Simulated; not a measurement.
**The first electron to leave Cd⁷⁺**

Aim: remove one electron from each of the outer sub-shells of Cd⁷⁺ ([Kr] 4d5) in turn, let the ion relax, and find the cheapest removal. The parent's configuration is the lowest that an earlier search found at this level.

Program: a radial shooting solver on a logarithmic mesh, Libxc functionals. Level of theory: scalar-relativistic Kohn-Sham, BLYP, spin-polarised, spherical densities, finite nucleus; open shells are filled with parallel spins first. These are calculated values, not measurements, unless marked.

2 further runs of the same task are left out: 2 set aside as unsound or not needed.

### 1 The system

* element: cadmium (Z = 48)
* charge: +7
* electrons: 41
* configuration: [Kr] 4d5
* nuclear rms radius: 4.6087 fm

Outer shells as boxes (Hund's rule):

Cd⁷⁺
```
[Kr] core
4d [↑ ][↑ ][↑ ][↑ ][↑ ]
```

In the logs a row gives level, spin channel, occupation and eigenvalue; Etot, Ekin, Encl (electron-nucleus), Eh (Hartree) and Exc are energies, all in hartree; err is the last residual, it the number of iterations.

### 2 The parent, Cd⁷⁺

From an earlier run at this level the parent has E = -5581.111287 hartree and these outer levels (eV):

```csv
level,occupation,energy (eV)
3d up,5,-515.42
3d down,5,-514.15
4s up,1,-222.26
4s down,1,-216.92
4p up,3,-181.64
4p down,3,-176.24
4d up,5,-120.92
4d down,0,-115.75
```

### 3 Remove 4d: [Kr] 4d4

The run's settings:

```text
Z 48
configuration [Kr] 4d4
relativity scalar-relativistic
functional b88,lyp
spin polarised
nucleus finite rms 4.6087 fm
c 137.035999084
```

Standard output:

```text
1s      1   1.0000        -980.33610752
2s      1   1.0000        -150.22708231
2p      1   3.0000        -135.37332169
3s      1   1.0000         -32.33024155
3p      1   3.0000         -27.46157203
3d      1   5.0000         -19.85665116
4s      1   1.0000          -8.97472074
4p      1   3.0000          -7.46489952
4d      1   4.0000          -5.19607378
1s      2   1.0000        -980.33602895
2s      2   1.0000        -150.18243784
2p      2   3.0000        -135.33912465
3s      2   1.0000         -32.30762528
3p      2   3.0000         -27.43575682
3d      2   5.0000         -19.81680574
4s      2   1.0000          -8.80524637
4p      2   3.0000          -7.29336942
4d      2   0.0000          -5.03021084
Etot -5576.294683537856
Ekin 5803.649297127557
Encl -13267.608131771653
Eh 2037.6653070637822
Exc -150.00115595754244
err 2.743103718458059e-09
it 16
```

E − E(parent) = 131.07 eV.

### 4 Remove 4p: [Ar] 3d10 4s2 4p5 4d5

Settings, as their differences from step 3:

```diff
@@ -1,3 +1,3 @@
 Z 48
-configuration [Kr] 4d4
+configuration [Ar] 3d10 4s2 4p5 4d5
 relativity scalar-relativistic
```

Standard output:

```text
1s      1   1.0000        -980.47212278
2s      1   1.0000        -150.30692231
2p      1   3.0000        -135.45905936
3s      1   1.0000         -32.40750873
3p      1   3.0000         -27.54010008
3d      1   5.0000         -19.93386262
4s      1   1.0000          -9.05214404
4p      1   3.0000          -7.53801550
4d      1   5.0000          -5.25888574
1s      2   1.0000        -980.46129615
2s      2   1.0000        -150.24424180
2p      2   3.0000        -135.40592748
3s      2   1.0000         -32.36809807
3p      2   3.0000         -27.49528671
3d      2   5.0000         -19.87121394
4s      2   1.0000          -8.79012206
4p      2   2.0000          -7.27641147
4d      2   0.0000          -5.01293645
Etot -5574.23890275512
Ekin 5801.491583036596
Encl -13260.748586208174
Eh 2035.1057565206208
Exc -150.0876561041631
err 5.370819422783172e-09
it 17
```

E − E(parent) = 187.01 eV.

### 5 Remove 4s: [Ar] 3d10 4s1 4p6 4d5

The run's settings:

```text
Z 48
configuration [Ar] 3d10 4s1 4p6 4d5
relativity scalar-relativistic
functional b88,lyp
spin polarised
nucleus finite rms 4.6087 fm
c 137.035999084
```

Standard output:

```text
1s      1   1.0000        -980.50676902
2s      1   1.0000        -150.34606938
2p      1   3.0000        -135.49424276
3s      1   1.0000         -32.45033087
3p      1   3.0000         -27.58213937
3d      1   5.0000         -19.97611103
4s      1   1.0000          -9.07613317
4p      1   3.0000          -7.55929213
4d      1   5.0000          -5.27595703
1s      2   1.0000        -980.49361234
2s      2   1.0000        -150.28002979
2p      2   3.0000        -135.44127688
3s      2   1.0000         -32.40773483
3p      2   3.0000         -27.53497590
3d      2   5.0000         -19.91126246
4s      2   0.0000          -8.80950248
4p      2   3.0000          -7.29496939
4d      2   0.0000          -5.02934577
Etot -5572.724662346327
Ekin 5799.689416626838
Encl -13256.15215456984
Eh 2033.7676689271977
Exc -150.0295933305228
err 4.4815997072731086e-10
it 19
```

E − E(parent) = 228.21 eV.

### 6 Remove 3d: [Ar] 3d9 4s2 4p6 4d5

The run's settings:

```text
Z 48
configuration [Ar] 3d9 4s2 4p6 4d5
relativity scalar-relativistic
functional b88,lyp
spin polarised
nucleus finite rms 4.6087 fm
c 137.035999084
```

Standard output:

```text
1s      1   1.0000        -981.63677193
2s      1   1.0000        -151.60696183
2p      1   3.0000        -136.74797382
3s      1   1.0000         -33.26317211
3p      1   3.0000         -28.39937910
3d      1   5.0000         -20.87428291
4s      1   1.0000          -9.21783859
4p      1   3.0000          -7.68214300
4d      1   5.0000          -5.37316476
1s      2   1.0000        -981.63562042
2s      2   1.0000        -151.47162714
2p      2   3.0000        -136.64466414
3s      2   1.0000         -33.14232472
3p      2   3.0000         -28.27340452
3d      2   4.0000         -20.71568256
4s      2   1.0000          -8.99448093
4p      2   3.0000          -7.45971161
4d      2   0.0000          -5.16114730
Etot -5561.323445618489
Ekin 5788.8722753141265
Encl -13206.814340075984
Eh 2005.3498292817599
Exc -148.73121013839256
err 4.6090193702892876e-09
it 16
```

E − E(parent) = 538.45 eV.

### 7 Results

```csv
case,final configuration,Δ-SCF (eV),−ε of the level emptied (eV)
remove 4d,[Kr] 4d4,131.07,120.92
remove 4p,[Ar] 3d10 4s2 4p5 4d5,187.01,176.24
remove 4s,[Ar] 3d10 4s1 4p6 4d5,228.21,216.92
remove 3d,[Ar] 3d9 4s2 4p6 4d5,538.45,514.15
```

In words: The 4d electron leaves first, at 131.07 eV; the next cheapest, 4p, costs 187.01 eV. 4d is also the highest occupied level of the parent. NIST lists 130 eV (theoretical), between the same two configurations. Open shells are spherical and high-spin; term and fine-structure splittings are not resolved.

Time and hardware: 5 timed runs behind this took 0.25 to 0.27 s of wall time each (median 0.25 s), on one thread (processor not recorded).
